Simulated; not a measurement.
**HoGeF4: what a guessed cell relaxes into**

Where does this trial cell of HoGeF4 go when cell and atoms are let free?

Program: an electronic-structure code. Level of theory: DFT PBE, scalar-relativistic, plane waves, PAW; 4f electrons in the core of a trivalent norm-conserving potential. These are calculated values, not measurements.

### 1 The starting structure

The structure is cubic, space group F-43m (No. 216). The conventional cell has a = 7.093 Å, b = 7.093 Å, c = 7.093 Å, α = 90.00°, β = 90.00°, γ = 90.00°. Ho (site symmetry -43m) has 12 F at 2.94 Å and 4 Ge at 3.07 Å in its first shell of neighbours. Ge (site symmetry -43m) has 12 F at 2.94 Å and 4 Ho at 3.07 Å in its first shell of neighbours. Around F (site symmetry 3m) lie 6 F at 2.48 to 2.54 Å and 3 Ge at 2.94 Å and 3 Ho at 2.94 Å.

As a file:

```cif
data_structure
_symmetry_space_group_name_H-M 'F-43m'
_symmetry_Int_Tables_number 216
_cell_length_a 7.0928
_cell_length_b 7.0928
_cell_length_c 7.0928
_cell_angle_alpha 90.000
_cell_angle_beta 90.000
_cell_angle_gamma 90.000
_cell_volume 356.82
loop_
_atom_site_label
_atom_site_type_symbol
_atom_site_symmetry_multiplicity
_atom_site_Wyckoff_symbol
_atom_site_fract_x
_atom_site_fract_y
_atom_site_fract_z
_atom_site_occupancy
Ho1 Ho 4 c 0.25000 0.25000 0.25000 1
Ge1 Ge 4 a 0.00000 0.00000 0.00000 1
F1 F 16 e 0.87362 0.37362 0.12638 1
```

A structure generator made this guess: species swapped into a database cell of Be4AlNi (F-43m, No. 216), with F on the Be sites, Ho on the Al sites and Ge on the Ni sites. Lengths come from tabulated atomic sizes and are only a guess.

### 2 The guess as it stands, on a coarse mesh

Contents of input.yaml:

```yaml
crystal:
  lattice:
    - [0.0, 3.54638758, 3.54638758]
    - [3.54638758, 0.0, 3.54638758]
    - [3.54638758, 3.54638758, 0.0]
  atoms:
    - { symbol: Ho, position: [0.75, 0.75, 0.75] }
    - { symbol: Ge, position: [0.0, 0.0, 0.0] }
    - { symbol: F, position: [0.87912837, 0.37362388, 0.37362388] }
    - { symbol: F, position: [0.37362388, 0.37362388, 0.37362388] }
    - { symbol: F, position: [0.37362388, 0.87912837, 0.37362388] }
    - { symbol: F, position: [0.37362388, 0.37362388, 0.87912837] }
basis:
  ecutwfc: 690
kpoints:
  mp_grid: { grid: [4, 4, 4] }
hamiltonian:
  xc: pbe
  pseudopotentials:
    kind: paw
    paw: { Ho: "pseudopotentials/pbe/nc/lanthanide_3plus/Ho.nc.paw" }
scf:
  occupations: { method: gaussian, width: 0.1 }
  lower_state_search: "off"
output:
  forces: true
  stress: true
  eigenvalues: true
```

Run with:

```bash
$ dft run input.yaml --threads 1 --pin off --max-ram 2560MiB --backend cpu --events-out ev --progress --plain --runs-dir out
```

The log of the run, cut to the lines that bear on the results:

```text
Warning: RAYON_NUM_THREADS=1 ignored (pool sized by the plan → 1); use --threads N
Ho: read from a norm-conserving record beside PAW files; such a site has no one-centre terms, and under a hybrid no exact exchange with its core (scaled_semilocal), whatever hamiltonian.pseudopotentials.frozen_core_exchange says
[...]
Pseudopotentials: kind: paw
Pseudopotential: Ho, nc, valence charge 11, recommended cutoff 680.284656 eV (normal), <dir>
Pseudopotential: Ge, paw, valence charge 14, recommended cutoff 420 eV (normal), Ge.paw
Pseudopotential: F, paw, valence charge 7, recommended cutoff 420 eV (normal), F.paw
Functional definition: PBE
[...]
Crystal: 6 atoms, lattice volume = 89.205 Å³
[...]
SCF converged after 10 iterations
Free energy (F): -8726.944269 eV
[...]
E sigma→0 (E₀):  -8726.929792 eV
Entropy (-TS):   -0.028954 eV (-4.826 meV/atom)
Fermi energy:    6.689145 eV
[...]
--- Forces (eV/Å), atoms counted from 1 ---
  atom   1  Ho     0.00000000    -0.00000000    -0.00000000
  atom   2  Ge    -0.00000000     0.00000000    -0.00000000
  atom   3  F      0.20777734    -0.20777734    -0.20777734
  atom   4  F      0.20777734     0.20777734     0.20777734
  atom   5  F     -0.20777734     0.20777734    -0.20777734
  atom   6  F     -0.20777734    -0.20777734     0.20777734
[...]
--- Stress (GPa, compression-positive) ---
       -9.834302      -0.000000       0.000000
        0.000000      -9.834302      -0.000000
        0.000000      -0.000000      -9.834302
  P = ⅓ Tr σ = -9.8343 GPa (-98.343 kbar)
--- Band table (eV; the first three rows and the last of 8) ---
[...]
```

Run time: 5.6 s. Hardware: 1 thread of Arm Neoverse V1, shared host; peak memory 0.34 GiB.

From the probe: pressure -9.8 GPa, largest force 0.36 eV/Å, gap on this mesh none (metal). A guess like this is first relaxed loosely on the coarse mesh.

### 3 Coarse relaxation

input.yaml, as its differences from that of step 2:

```diff
@@ -28 +28,6 @@
   eigenvalues: true
+relax:
+  adjacent_minimum: "off"
+  f_tol: 0.04
+  max_steps: 70
+  cell: { stress_tol: 0.4 }
```

Run with:

```bash
$ dft run input.yaml --threads 1 --pin off --max-ram 2560MiB --backend cpu --events-out ev --progress --plain --runs-dir out
```

The log of the run:

```text
Warning: RAYON_NUM_THREADS=1 ignored (pool sized by the plan → 1); use --threads N
Ho: read from a norm-conserving record beside PAW files; such a site has no one-centre terms, and under a hybrid no exact exchange with its core (scaled_semilocal), whatever hamiltonian.pseudopotentials.frozen_core_exchange says
Engine: dft, aarch64-unknown-linux-gnu
[... 5 set-up lines as earlier in the session ...]
  parameter kappa = 0.804
  parameter beta = 0.06672455060314922
  exchange = pbe_x(kappa = kappa, mu = beta*pi^2/3)
  correlation = pbe_c(beta = beta)
Crystal: 6 atoms, lattice volume = 89.205 Å³
Basis set: ecut = 690 eV, 3695 PW (Γ), exchange–correlation on 90×90×90 points (8 copies of the dense FFT grid, shifted against one another)
Bands: 33, of which v1, the nominal top of the filled ones, is band 27 counted from 1 (26 counted from 0)
Symmetry: 24 space group operations
Space group: F-43m (ITA 216), of the structure as read, at distance tolerance 4.5e-5 Å
k-points: 8 of 64 (time reversal used)
Non-local potential: Ho, projectors of the file, l = 0: 2, l = 1: 2, l = 2: 2, l = 3: 1
Non-local potential: Ge, projectors of the file, l = 0: 2, l = 1: 2, l = 2: 3, l = 3: 1
Non-local potential: F, projectors of the file, l = 0: 2, l = 1: 2, l = 2: 1
PAW form: soft (Blöchl's): semilocal exchange-correlation on the pseudo side does not see the compensation charge
PAW one-centre angular grid: Ge, 590 points (default); XC on 64 Gauss nodes
PAW one-centre angular grid: F, 110 points (default); XC on 64 Gauss nodes
Initial density: superposition of atomic densities (chi_scale 0.1, normalization cell, long waves kept (reshape's long-wave potential 0.02 eV rms))
Initial wavefunctions: pseudopotential atomic-orbital guess
Functional: x = pbe(κ = 0.804, μ = 0.2195149727645171), c = pbe(β = 0.06672455060314922)
SCF iter   1: F=—  HF=-8741.193974 eV  |F-HF|=—  |Δ(HF+E_count)|=         —  Δρ=3.42e-1  dr2=1.41e2  ethr=3.10e-3  ⟨swp⟩=6.0  Hψ=1036  notcnv=0
preconditioner: auto → none  [insulator: Δε(μ)=0.114 eV  Ē_g=7.929 eV  σ=0.100 eV  W_gap=0.53  n_scr=14 (ndim 8)  ℏωp=23.3 eV  f_vac=0.000  D(μ)=4.99/eV (n_scr^D=58)  ε∞_Penn≈9.6]
SCF iter   2: F=—  HF=-8730.269658 eV  |F-HF|=—  |Δ(HF+E_count)|=    1.09e1  Δρ=8.73e-2  dr2=8.15e0  ethr=3.10e-3  ⟨swp⟩=4.4  Hψ=750  notcnv=0  defer=13
SCF iter   3: F=—  HF=-8727.858648 eV  |F-HF|=—  |Δ(HF+E_count)|=    2.41e0  Δρ=5.75e-2  dr2=2.86e0  ethr=3.10e-3  ⟨swp⟩=4.5  Hψ=602  notcnv=0  defer=5
SCF iter   4: F=—  HF=-8726.992835 eV  |F-HF|=—  |Δ(HF+E_count)|=   8.66e-1  Δρ=1.61e-2  dr2=1.58e-1  ethr=3.10e-3  ⟨swp⟩=3.5  Hψ=500  notcnv=0  defer=5
SCF iter   5: F=—  HF=-8726.952491 eV  |F-HF|=—  |Δ(HF+E_count)|=   4.03e-2  Δρ=5.55e-3  dr2=2.19e-2  ethr=2.99e-4  ⟨swp⟩=2.8  Hψ=585  notcnv=0  defer=4
SCF iter   6: F=—  HF=-8726.944250 eV  |F-HF|=—  |Δ(HF+E_count)|=   8.24e-3  Δρ=1.16e-3  dr2=3.02e-4  ethr=4.13e-5  ⟨swp⟩=2.9  Hψ=488  notcnv=0  defer=4
SCF iter   7: F=—  HF=-8726.944219 eV  |F-HF|=—  |Δ(HF+E_count)|=   3.16e-5  Δρ=2.09e-4  dr2=5.04e-5  ethr=5.70e-7  ⟨swp⟩=2.9  Hψ=504  notcnv=0  defer=4
SCF iter   8: F=—  HF=-8726.944270 eV  |F-HF|=—  |Δ(HF+E_count)|=   5.12e-5  Δρ=6.23e-5  dr2=2.87e-6  ethr=9.50e-8  ⟨swp⟩=2.6  Hψ=462  notcnv=0  defer=4
SCF iter   9: F=—  HF=-8726.944269 eV  |F-HF|=—  |Δ(HF+E_count)|=   7.20e-7  Δρ=1.12e-5  dr2=1.41e-7  ethr=5.42e-9  ⟨swp⟩=2.1  Hψ=458  notcnv=0  defer=4
SCF iter  10: F=-8726.944269 eV  HF=-8726.944269 eV  |F-HF|=3.81e-9  |Δ(HF+E_count)|=   2.12e-8  Δρ=2.38e-6  dr2=4.84e-9  ethr=1.89e-10  ⟨swp⟩=9.4  Hψ=1210  notcnv=0
SCF 1 converged in 10 iterations: F = -8726.944269 eV  dr2 = 4.84e-9
relax step   1: F+E_penalty+E_count = -8726.94426919 eV  Δ(F+E_penalty+E_count) = +0.000e0 eV  max|allowed force component| = 2.078e-1 eV/Å  Δτ_max = 0.0000 Å  P = -9.834 GPa  Ω = 89.205 Å³  (10 SCF iters, dr2 threshold 1.00e-7 eV, accepted)
Crystal: 6 atoms, lattice volume = 76.794 Å³
Basis set: ecut = 690 eV, 3143 PW (Γ), exchange–correlation on 90×90×90 points (8 copies of the dense FFT grid, shifted against one another)
Initial density: handed on by an earlier stage of this run
Initial wavefunctions: those handed on with the density
iter 1 solved again at ethr=2.21e-3 eV; its pass at ethr=3.10e-3 eV (dr2=1.17e0 eV) is discarded
SCF iter   1: F=—  HF=-8727.614337 eV  |F-HF|=—  |Δ(HF+E_count)|=         —  Δρ=3.08e-2  dr2=1.17e0  ethr=2.21e-3  ⟨swp⟩=1.4  Hψ=1511  notcnv=0
preconditioner: auto → Kerker (q_TF=auto, 2.565 Å⁻¹)  [metal: Δε(μ)=0.063 eV  Ē_g=15.949 eV  σ=0.100 eV  W_gap=0.32  n_scr=14 (ndim 8)  ℏωp=30.3 eV  f_vac=0.000  D(μ)=5.28/eV (n_scr^D=58)]
SCF iter   2: F=—  HF=-8727.473234 eV  |F-HF|=—  |Δ(HF+E_count)|=   1.41e-1  Δρ=1.43e-2  dr2=3.41e-1  ethr=2.20e-3  ⟨swp⟩=2.0  Hψ=354  notcnv=0
SCF iter   3: F=—  HF=-8727.400897 eV  |F-HF|=—  |Δ(HF+E_count)|=   7.23e-2  Δρ=4.25e-3  dr2=3.78e-2  ethr=6.43e-4  ⟨swp⟩=2.9  Hψ=427  notcnv=0  defer=2
SCF iter   4: F=—  HF=-8727.391878 eV  |F-HF|=—  |Δ(HF+E_count)|=   9.02e-3  Δρ=1.45e-3  dr2=1.69e-3  ethr=7.14e-5  ⟨swp⟩=2.0  Hψ=434  notcnv=0  defer=2
SCF iter   5: F=—  HF=-8727.391454 eV  |F-HF|=—  |Δ(HF+E_count)|=   4.25e-4  Δρ=5.72e-4  dr2=2.45e-4  ethr=3.18e-6  ⟨swp⟩=2.1  Hψ=400  notcnv=0  defer=2
SCF iter   6: F=—  HF=-8727.391433 eV  |F-HF|=—  |Δ(HF+E_count)|=   2.03e-5  Δρ=1.88e-4  dr2=2.38e-5  ethr=4.63e-7  ⟨swp⟩=2.2  Hψ=473  notcnv=0  defer=2
SCF iter   7: F=—  HF=-8727.391435 eV  |F-HF|=—  |Δ(HF+E_count)|=   1.85e-6  Δρ=3.89e-5  dr2=1.86e-6  ethr=4.49e-8  ⟨swp⟩=2.1  Hψ=457  notcnv=0  defer=2
SCF iter   8: F=-8727.391435 eV  HF=-8727.391435 eV  |F-HF|=5.95e-10  |Δ(HF+E_count)|=   3.49e-8  Δρ=8.43e-6  dr2=4.55e-8  ethr=1.13e-9  ⟨swp⟩=8.4  Hψ=1376  notcnv=0
SCF 2 converged in 8 iterations: F = -8727.391435 eV  dr2 = 4.55e-8
relax step   2: F+E_penalty+E_count = -8727.39143520 eV  Δ(F+E_penalty+E_count) = -4.472e-1 eV  max|allowed force component| = 2.300e-1 eV/Å  Δτ_max = 0.0438 Å  P = -0.091 GPa  Ω = 76.794 Å³  energy of the carried Pulay correction = +5.110e-4 eV  (8 SCF iters, dr2 threshold 6.00e-7 eV, accepted)
Crystal: 6 atoms, lattice volume = 76.395 Å³
iter 1 solved again at ethr=2.84e-5 eV; its pass at ethr=3.10e-3 eV (dr2=1.51e-2 eV) is discarded
SCF iter   1: F=—  HF=-8727.410331 eV  |F-HF|=—  |Δ(HF+E_count)|=         —  Δρ=7.02e-3  dr2=1.54e-2  ethr=2.84e-5  ⟨swp⟩=1.0  Hψ=1022  notcnv=0
preconditioner: auto → Kerker (q_TF=auto, 2.567 Å⁻¹)  [metal: Δε(μ)=0.043 eV  Ē_g=16.171 eV  σ=0.100 eV  W_gap=0.24  n_scr=14 (ndim 8)  ℏωp=30.3 eV  f_vac=0.000  D(μ)=5.86/eV (n_scr^D=58)]
SCF iter   2: F=—  HF=-8727.407149 eV  |F-HF|=—  |Δ(HF+E_count)|=   3.18e-3  Δρ=3.49e-3  dr2=5.68e-3  ethr=2.84e-5  ⟨swp⟩=1.9  Hψ=351  notcnv=0
SCF iter   3: F=—  HF=-8727.405416 eV  |F-HF|=—  |Δ(HF+E_count)|=   1.73e-3  Δρ=6.05e-4  dr2=5.32e-4  ethr=1.07e-5  ⟨swp⟩=2.0  Hψ=361  notcnv=0
SCF iter   4: F=—  HF=-8727.405345 eV  |F-HF|=—  |Δ(HF+E_count)|=   7.04e-5  Δρ=2.55e-4  dr2=4.45e-5  ethr=1.00e-6  ⟨swp⟩=2.0  Hψ=465  notcnv=0
SCF iter   5: F=—  HF=-8727.405335 eV  |F-HF|=—  |Δ(HF+E_count)|=   1.03e-5  Δρ=1.15e-4  dr2=5.23e-6  ethr=8.40e-8  ⟨swp⟩=2.0  Hψ=472  notcnv=0
SCF iter   6: F=—  HF=-8727.405334 eV  |F-HF|=—  |Δ(HF+E_count)|=   8.64e-7  Δρ=4.26e-5  dr2=6.42e-7  ethr=9.87e-9  ⟨swp⟩=3.0  Hψ=490  notcnv=0
SCF iter   7: F=-8727.405335 eV  HF=-8727.405335 eV  |F-HF|=2.53e-8  |Δ(HF+E_count)|=   3.94e-7  Δρ=7.04e-6  dr2=2.82e-8  ethr=1.13e-9  ⟨swp⟩=5.9  Hψ=1167  notcnv=0
SCF 3 converged in 7 iterations: F = -8727.405335 eV  dr2 = 2.82e-8
relax step   3: F+E_penalty+E_count = -8727.40533455 eV  Δ(F+E_penalty+E_count) = -1.390e-2 eV  max|allowed force component| = 8.616e-2 eV/Å  Δτ_max = 0.0293 Å  P = +0.194 GPa  Ω = 76.395 Å³  energy of the carried Pulay correction = +5.287e-4 eV  (7 SCF iters, dr2 threshold 6.00e-7 eV, accepted)
Crystal: 6 atoms, lattice volume = 76.567 Å³
iter 1 solved again at ethr=2.27e-6 eV; its pass at ethr=3.10e-3 eV (dr2=1.20e-3 eV) is discarded
SCF iter   1: F=—  HF=-8727.408004 eV  |F-HF|=—  |Δ(HF+E_count)|=         —  Δρ=1.92e-3  dr2=1.24e-3  ethr=2.27e-6  ⟨swp⟩=2.0  Hψ=996  notcnv=0
preconditioner: auto → Kerker (q_TF=auto, 2.566 Å⁻¹)  [metal: Δε(μ)=0.051 eV  Ē_g=16.178 eV  σ=0.100 eV  W_gap=0.28  n_scr=14 (ndim 8)  ℏωp=30.3 eV  f_vac=0.000  D(μ)=5.77/eV (n_scr^D=58)]
SCF iter   2: F=—  HF=-8727.407756 eV  |F-HF|=—  |Δ(HF+E_count)|=   2.48e-4  Δρ=9.56e-4  dr2=4.52e-4  ethr=2.27e-6  ⟨swp⟩=1.1  Hψ=282  notcnv=0
SCF iter   3: F=—  HF=-8727.407701 eV  |F-HF|=—  |Δ(HF+E_count)|=   5.55e-5  Δρ=1.70e-4  dr2=4.31e-5  ethr=8.52e-7  ⟨swp⟩=2.0  Hψ=364  notcnv=0
SCF iter   4: F=—  HF=-8727.407691 eV  |F-HF|=—  |Δ(HF+E_count)|=   9.88e-6  Δρ=8.34e-5  dr2=5.00e-6  ethr=8.13e-8  ⟨swp⟩=2.0  Hψ=467  notcnv=0
SCF iter   5: F=—  HF=-8727.407687 eV  |F-HF|=—  |Δ(HF+E_count)|=   3.84e-6  Δρ=3.89e-5  dr2=5.75e-7  ethr=9.44e-9  ⟨swp⟩=2.9  Hψ=483  notcnv=0
SCF iter   6: F=-8727.407688 eV  HF=-8727.407687 eV  |F-HF|=2.36e-8  |Δ(HF+E_count)|=   2.77e-7  Δρ=1.06e-5  dr2=5.42e-8  ethr=8.75e-10  ⟨swp⟩=4.9  Hψ=983  notcnv=0
SCF 4 converged in 6 iterations: F = -8727.407688 eV  dr2 = 5.42e-8
relax step   4: F+E_penalty+E_count = -8727.40768750 eV  Δ(F+E_penalty+E_count) = -2.353e-3 eV  max|allowed force component| = 8.503e-4 eV/Å  Δτ_max = 0.0079 Å  P = +0.015 GPa  Ω = 76.567 Å³  energy of the carried Pulay correction = +5.211e-4 eV  (6 SCF iters, dr2 threshold 4.64e-7 eV, accepted)
Initial wavefunctions: pseudopotential atomic-orbital guess (no wavefunctions were taken with the density)
iter 1 solved again at ethr=3.23e-8 eV; its pass at ethr=3.10e-3 eV (dr2=1.71e-5 eV) is discarded
SCF iter   1: F=—  HF=-8727.406854 eV  |F-HF|=—  |Δ(HF+E_count)|=         —  Δρ=1.15e-4  dr2=6.97e-7  ethr=3.23e-8  ⟨swp⟩=4.0  Hψ=1962  notcnv=0
preconditioner: auto → Kerker (q_TF=auto, 2.566 Å⁻¹)  [metal: Δε(μ)=0.051 eV  Ē_g=16.173 eV  σ=0.100 eV  W_gap=0.28  n_scr=14 (ndim 8)  ℏωp=30.3 eV  f_vac=0.000  D(μ)=5.77/eV (n_scr^D=58)]
SCF iter   2: F=—  HF=-8727.406937 eV  |F-HF|=—  |Δ(HF+E_count)|=   8.27e-5  Δρ=6.06e-5  dr2=2.07e-7  ethr=1.32e-9  ⟨swp⟩=2.2  Hψ=443  notcnv=0
SCF iter   3: F=—  HF=-8727.406938 eV  |F-HF|=—  |Δ(HF+E_count)|=   1.24e-6  Δρ=2.98e-6  dr2=1.03e-8  ethr=3.91e-10  ⟨swp⟩=2.0  Hψ=411  notcnv=0
SCF iter   4: F=—  HF=-8727.406938 eV  |F-HF|=—  |Δ(HF+E_count)|=   2.04e-9  Δρ=1.67e-6  dr2=4.56e-9  ethr=1.94e-11  ⟨swp⟩=2.0  Hψ=420  notcnv=0
iter 5 did not close the SCF: its close was put off for the readings that it lacked (scf_convergence_deferred on its scf_iter line)
SCF iter   5: F=-8727.406938 eV  HF=-8727.406938 eV  |F-HF|=4.26e-10  |Δ(HF+E_count)|=  3.46e-11  Δρ=9.58e-7  dr2=6.85e-10  ethr=8.61e-12  ⟨swp⟩=2.0  Hψ=417  notcnv=0
SCF iter   6: F=-8727.406938 eV  HF=-8727.406938 eV  |F-HF|=5.46e-11  |Δ(HF+E_count)|=  1.55e-10  Δρ=2.81e-7  dr2=6.64e-11  ethr=1.29e-12  ⟨swp⟩=3.0  Hψ=1045  notcnv=0
SCF 5 converged in 6 iterations: F = -8727.406938 eV  dr2 = 6.64e-11
relax step   5: F+E_penalty+E_count = -8727.40693812 eV  Δ(F+E_penalty+E_count) = +7.494e-4 eV  max|allowed force component| = 7.699e-4 eV/Å  Δτ_max = 0.0000 Å  P = +0.026 GPa  Ω = 76.567 Å³  stress off target by 2.62e-2 GPa  SCF on the basis re-selected at this cell (its energy is not comparable with the rows above)  (6 SCF iters)
basis re-selected at this cell: Δ(F+E_penalty+E_count) = +7.494e-4 eV, ΔP = +0.011 GPa vs the last step (what re-selecting the basis moved, of the pressure what is left beyond the Pulay correction that the steps carried, after the strain that the cell walked since its last selection, with what the two solves' SCF thresholds leave and, on support functions, any second-order correction that the steps lacked; it is no measure of the basis error at this ecutwfc). This SCF's stress stands 2.62e-2 GPa from its target on what of the cell is left free (relax.cell.stress_tol is 4.00e-1 GPa) and its largest allowed force component is 7.70e-4 eV/Å (relax.f_tol is 4.00e-2 eV/Å): within both
SCF converged after 6 iterations
Free energy (F): -8727.406938 eV
Harris-Foulkes:  -8727.406938 eV  (|F-HF|=5.46e-11)
Internal energy: -8727.378097 eV  (E = F + TS)
E sigma→0 (E₀):  -8727.392518 eV
Entropy (-TS):   -0.028841 eV (-4.807 meV/atom)
Fermi energy:    8.874009 eV
--- Per-component energies (eV) ---
  E_band       = -313.662039
  E_kinetic    = 1219.907369
  E_local      = -4527.313811  (includes V_loc(G=0)·N_el)
  E_nonlocal   = 722.089838
  E_hartree    = 1754.513664
  E_xc         = -693.443474
  E_vxc        = -673.573821  (∫ρ·V_xc dr)
  E_paw        = -2814.096622  (= ΣΔE_a)
  E_vpaw       = -563.799634  (= ΣTr[D̂ρ^β])
  E_aug_tail   = 0.000787  (compensation charges beyond the density's cutoff)
  E_ewald      = -4389.035850
  E_smearing   = -0.028841  (= −TS)
  E_closure    = -0.000000  (closes the sum)
  Σ components = -8727.406938   (vs F -8727.406938, Δ=0.00e0)
--- Forces (eV/Å), atoms counted from 1 ---
  atom   1  Ho     0.00000000    -0.00000000     0.00000000
  atom   2  Ge    -0.00000000     0.00000000     0.00000000
  atom   3  F      0.00076992    -0.00076992    -0.00076992
  atom   4  F      0.00076992     0.00076992     0.00076992
  atom   5  F     -0.00076992     0.00076992    -0.00076992
  atom   6  F     -0.00076992    -0.00076992     0.00076992
  max |Σ_I F_I| component: 1.29e-16 eV/Å
--- Stress (GPa, compression-positive) ---
        0.026196      -0.000000       0.000000
       -0.000000       0.026196      -0.000000
        0.000000      -0.000000       0.026196
  P = ⅓ Tr σ = 0.0262 GPa (0.262 kbar)
--- Band table (eV; the first three rows and the last of 8) ---
  k-point 0: bands = ["-41.6000", "-17.0587", "-17.0587", "-17.0587", "-17.0095", "-17.0095", "-16.2240", "-16.2240", "-16.2240", "-13.9756", "-12.4987", "-12.4987", "-12.4987", "0.4182", "3.3223", "3.3223", "3.3223", "3.4369", "4.0604", "4.0604", "6.7520", "6.7520", "6.7520", "7.8876", "7.8876", "7.8876", "8.9184", "8.9184", "8.9184", "13.0897", "13.0897", "14.9022", "14.9022"]
  k-point 1: bands = ["-41.5997", "-17.0546", "-17.0546", "-17.0451", "-17.0101", "-17.0101", "-16.3042", "-16.2308", "-16.2308", "-13.7656", "-12.6628", "-12.5041", "-12.5041", "0.0935", "3.4627", "3.4627", "3.6629", "4.3390", "4.3390", "4.3666", "6.2676", "6.2676", "6.7597", "7.3263", "7.8654", "7.8654", "8.2329", "9.1537", "9.1537", "12.7778", "12.7778", "14.0496", "14.8114"]
  k-point 2: bands = ["-41.5993", "-17.0508", "-17.0508", "-17.0264", "-17.0105", "-17.0105", "-16.3844", "-16.2375", "-16.2375", "-13.4719", "-12.9159", "-12.5097", "-12.5097", "-0.0599", "3.6808", "3.6808", "3.8517", "4.7961", "4.7961", "5.2997", "5.4962", "5.4962", "6.2830", "6.7674", "7.8516", "7.8516", "8.8350", "9.4740", "9.4740", "12.4991", "12.4991", "12.5251", "14.6298"]
  k-point 7: bands = ["-41.5991", "-17.0451", "-17.0427", "-17.0237", "-17.0136", "-17.0109", "-16.3188", "-16.3078", "-16.2799", "-13.1995", "-13.1797", "-12.5290", "-12.4841", "-0.1171", "3.2703", "4.0100", "4.4553", "5.0184", "5.1345", "5.4032", "5.4360", "5.6511", "6.0630", "6.2453", "7.5869", "7.6150", "8.6601", "9.7462", "10.0662", "11.9301", "12.7654", "12.7740", "13.2835"]
--- Relaxed structure (4 steps of the walk, 4 accepted, 1 SCFs on fresh bases) ---
  F+E_penalty+E_count = -8727.40693812 eV   max|allowed force component| = 7.699e-4 eV/Å   (the final SCF, on the basis selected at the relaxed cell)
  cell:  # Å, volume = 76.5666 Å³
    - [-1.848441804738612e-34, 3.3703099803625514, 3.3703099803625514]
    - [3.3703099803625514, -1.8789866414900638e-33, 3.3703099803625514]
    - [3.3703099803625514, 3.3703099803625514, -1.4649878294804115e-33]
  atoms:
    - { symbol: Ho, position: [0.75, 0.75, 0.75] }
    - { symbol: Ge, position: [4.0762687778399406e-19, 5.706776288975946e-19, -8.152537555679814e-20] }
    - { symbol: F, position: [0.8736684602848901, 0.3754438465717034, 0.37544384657170327] }
    - { symbol: F, position: [0.3754438465717034, 0.3754438465717034, 0.3754438465717034] }
    - { symbol: F, position: [0.3754438465717034, 0.8736684602848901, 0.37544384657170327] }
    - { symbol: F, position: [0.3754438465717034, 0.3754438465717034, 0.8736684602848901] }
```

Wall time 24 s (1 thread of Arm Neoverse V1, shared host); peak memory 0.36 GiB.

Relaxation path:

| step | E - E(step 1) (eV/cell) | largest force component (eV/Å) | pressure (GPa) | volume (Å³) |
| --- | --- | --- | --- | --- |
| 1 | 0.0000 | 0.2078 | -9.83 | 89.20 |
| 2 | -0.4472 | 0.2300 | -0.09 | 76.79 |
| 3 | -0.4611 | 0.0862 | 0.19 | 76.40 |
| 4 | -0.4634 | 0.0008 | 0.02 | 76.57 |
| 5 | -0.4627 | 0.0008 | 0.03 | 76.57 |

Step 1 is the start. Step 5 repeats the geometry before it on a plane-wave basis chosen anew for that cell, so its energy need not be comparable with the rows above.

Lengths and angles in the start's conventional setting:

|  | before | after | change |
| --- | --- | --- | --- |
| a (Å) | 7.093 | 6.741 | -5.0 % |
| b (Å) | 7.093 | 6.741 | -5.0 % |
| c (Å) | 7.093 | 6.741 | -5.0 % |
| volume (Å³/atom) | 14.87 | 12.76 | -14.2 % |
| shortest distance (Å) | 2.480 | 2.375 | -4.2 % |
| space group (0.01 Å) | F-43m | F-43m | same |

Forces and stress were held to the start's 24 operations: a distortion of lower symmetry was not tested.

[end of part 1 of 2]
